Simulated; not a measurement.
# C2H7NOSi: one molecule under many settings, part 2 of 2

Gaussian basis; the settings change from run to run. The steps go on from the part before.

**7. PBE/cc-pVTZ**

Set apart from the defaults: density fitting with cc-pVTZ-jkfit, D3(BJ) with three-body dispersion.

Contents of in.yaml:

```yaml
crystal:
  periodic: [false, false, false]
  atoms:
    - {symbol: C, position_ang: [-1.468938, 1.480850, 0.706738]}
    - {symbol: N, position_ang: [-1.270137, 0.511931, -0.068347]}
    - {symbol: Si, position_ang: [0.280702, -0.068261, -0.598813]}
    - {symbol: C, position_ang: [0.488799, -1.799916, 0.020623]}
    - {symbol: O, position_ang: [1.560252, 0.811246, -0.029645]}
    - {symbol: H, position_ang: [-0.666103, 2.096524, 1.141888]}
    - {symbol: H, position_ang: [-2.489151, 1.762745, 0.995129]}
    - {symbol: H, position_ang: [0.243556, 0.016273, -2.083362]}
    - {symbol: H, position_ang: [0.549708, -1.806196, 1.111797]}
    - {symbol: H, position_ang: [1.404746, -2.244093, -0.374637]}
    - {symbol: H, position_ang: [-0.358781, -2.419867, -0.278117]}
    - {symbol: H, position_ang: [1.802347, 1.603664, -0.509254]}
basis:
  gaussian: {orbitals: cc-pVTZ, fitting: {mean_field: cc-pVTZ-jkfit}}
hamiltonian: {xc: {name: PBE}, dispersion: d3bjatm}
output: {forces: true}
```

Run with:

```bash
> dft run in.yaml --threads 4 --pin off --events-out ev --progress --plain --max-ram 10444MiB
```

Log, cut to the lines that bear on the results:

```text
Functional definition: PBE
  name "PBE"
  cite "Perdew, Burke & Ernzerhof, Phys. Rev. Lett. 77, 3865 (1996) doi:10.1103/PhysRevLett.77.3865"
  parent pbe
[...]
647 factors; integrals over basis functions are off by at most 7.4e-1 eV
[...]
mean field -13595.52954748 eV, -499.6264954888 hartree, gradient 3.4e-5 eV, S^2 0.000000; 0 other end points of the search recorded, 0 dependent functions left out
[...]
reference -13595.52959170 eV, -499.6264971142 hartree; 24, 24 occupied and 228, 228 virtual orbitals, 647 factors
Total energy: -13595.77575565 eV, -499.6355434725 hartree
Atom 0 at    -1.468938     1.480850     0.706738 Å, force    -0.104503     0.414102     0.334829 eV/Å
Atom 1 at    -1.270137     0.511931    -0.068347 Å, force    -0.316139    -0.521138    -0.387093 eV/Å
Atom 2 at     0.280702    -0.068261    -0.598813 Å, force    -0.135509    -0.188838    -0.310590 eV/Å
Atom 3 at     0.488799    -1.799916     0.020623 Å, force     0.004808    -0.106020     0.037865 eV/Å
Atom 4 at     1.560252     0.811246    -0.029645 Å, force     0.513061    -0.022314     0.512814 eV/Å
Atom 5 at    -0.666103     2.096524     1.141888 Å, force     0.186576     0.170656     0.115915 eV/Å
Atom 6 at    -2.489151     1.762745     0.995129 Å, force    -0.237468     0.080774     0.080166 eV/Å
Atom 7 at     0.243556     0.016273    -2.083362 Å, force    -0.037790    -0.006375    -0.232199 eV/Å
Atom 8 at     0.549708    -1.806196     1.111797 Å, force     0.007191    -0.007835     0.200171 eV/Å
Atom 9 at     1.404746    -2.244093    -0.374637 Å, force     0.163218    -0.085004    -0.071395 eV/Å
Atom 10 at    -0.358781    -2.419867    -0.278117 Å, force    -0.148177    -0.118099    -0.047107 eV/Å
Atom 11 at     1.802347     1.603664    -0.509254 Å, force     0.104733     0.390090    -0.233375 eV/Å
Dipole moment:     0.113726     0.229544     0.034084 e Å
```

Run time: 1.1 s. Hardware: 4 threads of Intel Xeon 6975P-C, shared host; peak memory 0.35 GiB.

Largest force 0.726 eV/Å, dipole 1.24 D.

**8. wB97X/6-31++G****

Options: multiplicity 3, atoms shaken by 0.08 Å, a point charge of 1.00 e beside it.

Contents of in.yaml:

```yaml
crystal:
  periodic: [false, false, false]
  atoms:
    - {symbol: C, position_ang: [-1.391816, 1.618241, 0.661732]}
    - {symbol: N, position_ang: [-1.369486, 0.541391, -0.138755]}
    - {symbol: Si, position_ang: [0.249100, -0.244576, -0.538390]}
    - {symbol: C, position_ang: [0.602785, -1.788527, -0.006052]}
    - {symbol: O, position_ang: [1.610212, 0.906004, -0.192379]}
    - {symbol: H, position_ang: [-0.680801, 2.122279, 0.943027]}
    - {symbol: H, position_ang: [-2.639309, 1.819927, 0.962744]}
    - {symbol: H, position_ang: [0.222639, 0.196486, -2.051447]}
    - {symbol: H, position_ang: [0.555031, -1.800474, 1.143686]}
    - {symbol: H, position_ang: [1.244436, -2.169988, -0.244982]}
    - {symbol: H, position_ang: [-0.240447, -2.389149, -0.208008]}
    - {symbol: H, position_ang: [1.909250, 1.632010, -0.443054]}
basis:
  gaussian: {orbitals: "6-31++G**", point_charges: [{charge: 1.00, position_ang: [5.834, -0.247, -0.352]}]}
magnetization: {spin_polarized: true, initial_magnetization: 2}
hamiltonian: {xc: {name: wB97X}}
```

Launched as before.

Log, cut to the lines that bear on the results:

```text
Functional definition: wB97X
  name "wB97X"
  cite "Chai & Head-Gordon, J. Chem. Phys. 128, 084106 (2008) doi:10.1063/1.2834918"
  cite "Becke, J. Chem. Phys. 107, 8554 (1997) doi:10.1063/1.475007"
[...]
  # The coefficients of nought are those of the uniform gas.
[...]
      + exact_x_lr(omega)
[...]
      + integral(e_c_pw_opposite_spin*poly(b97_u_opposite, 1, cos1, cos2, cos3, cos4))
1409 factors; their error is unknown
358 factors; integrals over basis functions are off by at most 1.4e-5 eV
[...]
mean field -13592.50591246 eV, -499.5153789516 hartree, gradient 5.1e-5 eV, S^2 2.008105; 2 other end points of the search recorded, 0 dependent functions left out
reference -13592.50585507 eV, -499.5153768424 hartree; 25, 23 occupied and 116, 118 virtual orbitals, 1409 factors
Total energy: -13592.50585507 eV, -499.5153768424 hartree
```

It took 9.5 s on 4 threads of Intel Xeon 6975P-C, shared host; peak memory 0.86 GiB.

⟨S²⟩ 2.008.

**9. B3LYP5/def2-TZVPP**

This run has charge +1, multiplicity 2, a grid of angular degree 23.

Contents of in.yaml:

```yaml
crystal:
  periodic: [false, false, false]
  atoms:
    - {symbol: C, position_ang: [-1.468938, 1.480850, 0.706738]}
    - {symbol: N, position_ang: [-1.270137, 0.511931, -0.068347]}
    - {symbol: Si, position_ang: [0.280702, -0.068261, -0.598813]}
    - {symbol: C, position_ang: [0.488799, -1.799916, 0.020623]}
    - {symbol: O, position_ang: [1.560252, 0.811246, -0.029645]}
    - {symbol: H, position_ang: [-0.666103, 2.096524, 1.141888]}
    - {symbol: H, position_ang: [-2.489151, 1.762745, 0.995129]}
    - {symbol: H, position_ang: [0.243556, 0.016273, -2.083362]}
    - {symbol: H, position_ang: [0.549708, -1.806196, 1.111797]}
    - {symbol: H, position_ang: [1.404746, -2.244093, -0.374637]}
    - {symbol: H, position_ang: [-0.358781, -2.419867, -0.278117]}
    - {symbol: H, position_ang: [1.802347, 1.603664, -0.509254]}
basis:
  gaussian: {orbitals: def2-TZVPP, final_grid: {core_spheres: 8, valence_spheres: 7, degree: 23}}
total_charge: 1
magnetization: {spin_polarized: true, initial_magnetization: 1}
hamiltonian: {xc: {name: B3LYP5}}
output: {forces: true}
```

The command is unchanged.

Log, cut to the lines that bear on the results:

```text
Functional definition: B3LYP5
  name "B3LYP5"
  cite "Stephens, Devlin, Chabalowski & Frisch, J. Phys. Chem. 98, 11623 (1994) doi:10.1021/j100096a001"
  cite "Becke, Phys. Rev. A 38, 3098 (1988) doi:10.1103/PhysRevA.38.3098"
  cite "Lee, Yang & Parr, Phys. Rev. B 37, 785 (1988) doi:10.1103/PhysRevB.37.785"
  cite "Vosko, Wilk & Nusair, Can. J. Phys. 58, 1200 (1980) doi:10.1139/p80-159"
[...]
1370 factors; their error is unknown
[...]
mean field -13593.83139709 eV, -499.5640896133 hartree, gradient 1.8e-5 eV, S^2 0.759164; 2 other end points of the search recorded, 0 dependent functions left out
[...]
reference -13593.83165970 eV, -499.5640992640 hartree; 24, 23 occupied and 240, 241 virtual orbitals, 1370 factors
Total energy: -13593.83165970 eV, -499.5640992640 hartree
Atom 0 at    -1.468938     1.480850     0.706738 Å, force    -1.021437    -0.743846    -0.495988 eV/Å
[...]
Atom 2 at     0.280702    -0.068261    -0.598813 Å, force     3.341188    -2.531826    -2.221900 eV/Å
Atom 3 at     0.488799    -1.799916     0.020623 Å, force    -0.277995     0.143876     0.357500 eV/Å
Atom 4 at     1.560252     0.811246    -0.029645 Å, force    -1.353321     0.003285     0.200970 eV/Å
Atom 5 at    -0.666103     2.096524     1.141888 Å, force     0.047690    -0.234743    -0.081508 eV/Å
Atom 6 at    -2.489151     1.762745     0.995129 Å, force    -0.094377     0.006549    -0.063387 eV/Å
Atom 7 at     0.243556     0.016273    -2.083362 Å, force    -0.269431     0.207182     0.323599 eV/Å
Atom 8 at     0.549708    -1.806196     1.111797 Å, force     0.021480    -0.096248    -0.019294 eV/Å
Atom 9 at     1.404746    -2.244093    -0.374637 Å, force    -0.024742     0.165240    -0.050333 eV/Å
Atom 10 at    -0.358781    -2.419867    -0.278117 Å, force    -0.028926     0.003221    -0.026345 eV/Å
Atom 11 at     1.802347     1.603664    -0.509254 Å, force     0.345407     0.313541    -0.139557 eV/Å
Dipole moment:    -0.665182     0.740320     0.243353 e Å
```

Wall time 4.7 s (4 threads of Intel Xeon 6975P-C, shared host); peak memory 0.87 GiB.

Largest force 4.745 eV/Å, ⟨S²⟩ 0.759.

**10. r2SCAN0/cc-pVTZ**

Set apart from the defaults: charge +1, multiplicity 2, coordinates scaled by 0.92, high accuracy.

Contents of in.yaml:

```yaml
crystal:
  periodic: [false, false, false]
  atoms:
    - {symbol: C, position_ang: [-1.351423, 1.362382, 0.650199]}
    - {symbol: N, position_ang: [-1.168526, 0.470976, -0.062880]}
    - {symbol: Si, position_ang: [0.258246, -0.062800, -0.550908]}
    - {symbol: C, position_ang: [0.449695, -1.655923, 0.018973]}
    - {symbol: O, position_ang: [1.435432, 0.746347, -0.027274]}
    - {symbol: H, position_ang: [-0.612815, 1.928802, 1.050537]}
    - {symbol: H, position_ang: [-2.290019, 1.621726, 0.915519]}
    - {symbol: H, position_ang: [0.224072, 0.014971, -1.916693]}
    - {symbol: H, position_ang: [0.505731, -1.661701, 1.022854]}
    - {symbol: H, position_ang: [1.292366, -2.064566, -0.344666]}
    - {symbol: H, position_ang: [-0.330079, -2.226278, -0.255867]}
    - {symbol: H, position_ang: [1.658159, 1.475371, -0.468514]}
basis:
  gaussian: {orbitals: cc-pVTZ}
total_charge: 1
magnetization: {spin_polarized: true, initial_magnetization: 1}
hamiltonian: {xc: {name: r2SCAN0}}
accuracy: high
```

Same command.

Log, cut to the lines that bear on the results:

```text
Functional definition: r2SCAN0
  name "r2SCAN0"
  cite "Bursch, Neugebauer, Ehlert & Grimme, J. Chem. Phys. 156, 134105 (2022) doi:10.1063/5.0086040"
  cite "Furness, Kaplan, Ning, Perdew & Sun, J. Phys. Chem. Lett. 11, 8208 (2020) doi:10.1021/acs.jpclett.0c02405"
  cite "Furness, Kaplan, Ning, Perdew & Sun, J. Phys. Chem. Lett. 11, 9248 (2020) doi:10.1021/acs.jpclett.0c03077"
  parent r2scan
[...]
4488 factors; integrals over basis functions are off by at most 1.5e-8 eV
[...]
mean field -13590.45057427 eV, -499.4398466662 hartree, gradient 1.3e-8 eV, S^2 0.761318; 0 other end points of the search recorded, 0 dependent functions left out
reference -13590.45057632 eV, -499.4398467416 hartree; 24, 23 occupied and 228, 229 virtual orbitals, 4488 factors
Total energy: -13590.45057632 eV, -499.4398467416 hartree
```

Wall time 20 s (4 threads of Intel Xeon 6975P-C, shared host); peak memory 2.4 GiB.

⟨S²⟩ 0.761.

**11. The runs in one table**

| level | charge | multiplicity | geometry | functions | energy (eV) | time |
| --- | --- | --- | --- | --- | --- | --- |
| PBEsol/6-31G* | 1 | 2 | relaxed | 93 | -13546.882 | 1.1 s |
| SVWN5/def2-SVPD | 0 | 3 | shaken | 163 | -13514.882 | 5.5 s |
| B3LYP5/aug-cc-pVTZ | 0 | 1 | scaled | 395 | -13599.443 | 3.6 s |
| B97M-V/6-31G | 1 | 2 | relaxed | 63 | -13588.341 | 13 s |
| revPBE/STO-3G | 0 | 1 | relaxed, point charge | 36 | -13434.200 | 0.25 s |
| PBE/cc-pVTZ | 0 | 1 | relaxed | 252 | -13595.776 | 1.1 s |
| wB97X/6-31++G** | 0 | 3 | shaken, point charge | 141 | -13592.506 | 9.5 s |
| B3LYP5/def2-TZVPP | 1 | 2 | relaxed | 264 | -13593.832 | 4.7 s |
| r2SCAN0/cc-pVTZ | 1 | 2 | scaled | 252 | -13590.451 | 20 s |

**12. What came out**

The summary covers parts 1 to 2.

| quantity | value |
| --- | --- |
| runs | 9 |
| quickest | revPBE/STO-3G, 0.25 s |
| slowest | r2SCAN0/cc-pVTZ, 20 s |

**Reading.** The runs differ in state or geometry as well as level, so their energies can't be set against each other. r2SCAN0/cc-pVTZ took 78 times as long as revPBE/STO-3G. The jobs differ in tasks and options as well as level. At the PBE0-D4/def2-TZVP geometry and in the same state, the sound runs without point charges leave forces up to 0.73 eV/Å (PBE/cc-pVTZ), against 5.4 eV/Å where the atoms were moved.
